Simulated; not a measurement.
# Y3Mg (Pm-3m): test of the smearing width from a Python script

How much does the smearing width move the energy of Y3Mg (Pm-3m)? Aim: a test of the smearing width, for Y3Mg (Pm-3m), run from a script.

Program: an electronic-structure code through its Python package. Level of theory: DFT r2SCAN, plane waves, PAW. These are calculated values, not measurements.

### Step 1. Starting point

Symmetry: Pm-3m, No. 221, cubic system. The conventional cell has a = 4.946 Å, b = 4.946 Å, c = 4.946 Å, α = 90.00°, β = 90.00°, γ = 90.00°. Y (site symmetry 4/mmm) has 8 Y at 3.50 Å and 4 Mg at 3.50 Å as nearest neighbours. Mg (site symmetry m-3m) has 12 Y at 3.50 Å as nearest neighbours.

The script holds or builds the structure itself.

### Step 2. The code

smear_y3mg.py

```python
"""Smearing width test for Y3Mg."""

import dft as az


def main() -> None:
    system = (
        az.Lattice.of([4.945907, 0.0, 0.0], [0.0, 4.945907, 0.0], [0.0, 0.0, 4.945907])
        .atom("Y", [0.5, 0.5, 0.0])
        .atom("Y", [0.5, 0.0, 0.5])
        .atom("Y", [0.0, 0.5, 0.5])
        .atom("Mg", [0.0, 0.0, 0.0])
    )

    calc = (
        system.calculation()
        .functional("r2scan")
        .kpoints(4, 4, 4)
        .mixing("broyden")
        .scf(extra_bands=12, lower_state_search="off")
        .stress()
    )

    rows = []
    for value in [0.5, 0.3, 0.2, 0.1]:
        rep = calc.occupations("gaussian", width=value).run().report
        rows.append((value, rep["free_energy_ev"] / len(rep["lattice"]["sites"]), rep["n_iterations"], sum(rep["stress_gpa"][i][i] for i in range(3)) / 3, rep["n_kpoints"]))

    print("  width (eV)   F/atom (eV)    iterations       P (GPa)      k-points")
    for row in rows:
        print(f"{str(row[0]):>12s}  {row[1]:12.5f}  {row[2]:12d}  {row[3]:12.3f}  {row[4]:12d}")

    # differences from the last row
    for row in rows[:-1]:
        shift = 1000 * (row[1] - rows[-1][1])
        print(f"{row[0]}: {shift:+.2f} meV/atom" + ("  (within 2 meV)" if abs(shift) < 2 else ""))


if __name__ == "__main__":
    main()
```

### Step 3. What the engine is handed

The engine receives this input (first run):

```yaml
crystal:
  lattice:
    - [4.945907, 0.0, 0.0]
    - [0.0, 4.945907, 0.0]
    - [0.0, 0.0, 4.945907]
  atoms:
    - { symbol: "Y", position: [0.5, 0.5, 0.0] }
    - { symbol: "Y", position: [0.5, 0.0, 0.5] }
    - { symbol: "Y", position: [0.0, 0.5, 0.5] }
    - { symbol: Mg, position: [0.0, 0.0, 0.0] }
kpoints:
  mp_grid:
    grid: [4, 4, 4]
hamiltonian:
  xc: r2scan
scf:
  n_extra_bands: 12
  lower_state_search: "off"
  mixing:
    algorithm: broyden
  occupations:
    method: gaussian
    width: 0.5
output:
  stress: true
```

### Step 4. Running it

Started as:

```
$ python smear_y3mg.py
```

The log of the run:

```text
DeckWarning: basis.ecutwfc = 500 eV, auto-derived from the records' recommended cutoffs: set by Y (their level for a meta-GGA)
  width (eV)   F/atom (eV)    iterations       P (GPa)      k-points
         0.5   -3376.45980             8         0.684            10
         0.3   -3376.40604             8         0.386            10
         0.2   -3376.39090             8         0.265            10
         0.1   -3376.38344             8         0.210            10
0.5: -76.36 meV/atom
0.3: -22.60 meV/atom
0.2: -7.45 meV/atom
```

(Warnings from the package without file and line.)

It took 14 s on 1 thread of Intel Xeon 6975P-C (Granite Rapids), shared host; peak memory 0.71 GiB.

### Step 5. Inputs of later runs

The engine's inputs for the other runs:

Run 2, against run 1:

```diff
@@ -23 +23 @@
-    width: 0.5
+    width: 0.3
```

Run 3, against run 1:

```diff
@@ -23 +23 @@
-    width: 0.5
+    width: 0.2
```

Run 4, against run 1:

```diff
@@ -23 +23 @@
-    width: 0.5
+    width: 0.1
```

Lines on the test bed's own set-up are left out of the output.

### Step 6. Run by run

The 4 runs, in the order started:

| run | width (eV) | energy from run 4 (meV/atom) | the same at zero width (meV/atom) | pressure (GPa) | SCF cycles | CPU time (s) |
| --- | --- | --- | --- | --- | --- | --- |
| 1 | 0.5 | -76.36 | 5.24 | 0.68 | 8 | 3.6 |
| 2 | 0.3 | -22.60 | 3.89 | 0.39 | 8 | 3.3 |
| 3 | 0.2 | -7.45 | 0.74 | 0.27 | 8 | 3.3 |
| 4 | 0.1 | 0.00 | 0.00 | 0.21 | 8 | 3.2 |

Energies are free energies F = E - TS of the smeared occupations. 

### Step 7. Outcome

| quantity | value |
| --- | --- |
| runs compared | 4 |
| last run but one, from the last | -7.45 meV/atom |
| within 5 meV/atom of the last run from | no earlier run |

Going from 0.1 to 0.5 eV changes F by -76.4 meV an atom. With this scheme F falls roughly as the square of the width; the report's estimate for zero width (energy_sigma0_ev) moves by only +5.2 meV. The pressure moves from 0.21 to 0.68 GPa. The mesh is modest for a metal, so energies can be off by several to tens of meV an atom and pressures by half a GPa or more; differences at equal mesh fare better. The free energy holds a sizeable smearing term, which stands for no physical temperature. The narrowest width needs the finest mesh, so the last row is no converged reference. Pressure is positive in compression. This cell is a computed structure, which may not be the phase found in nature.
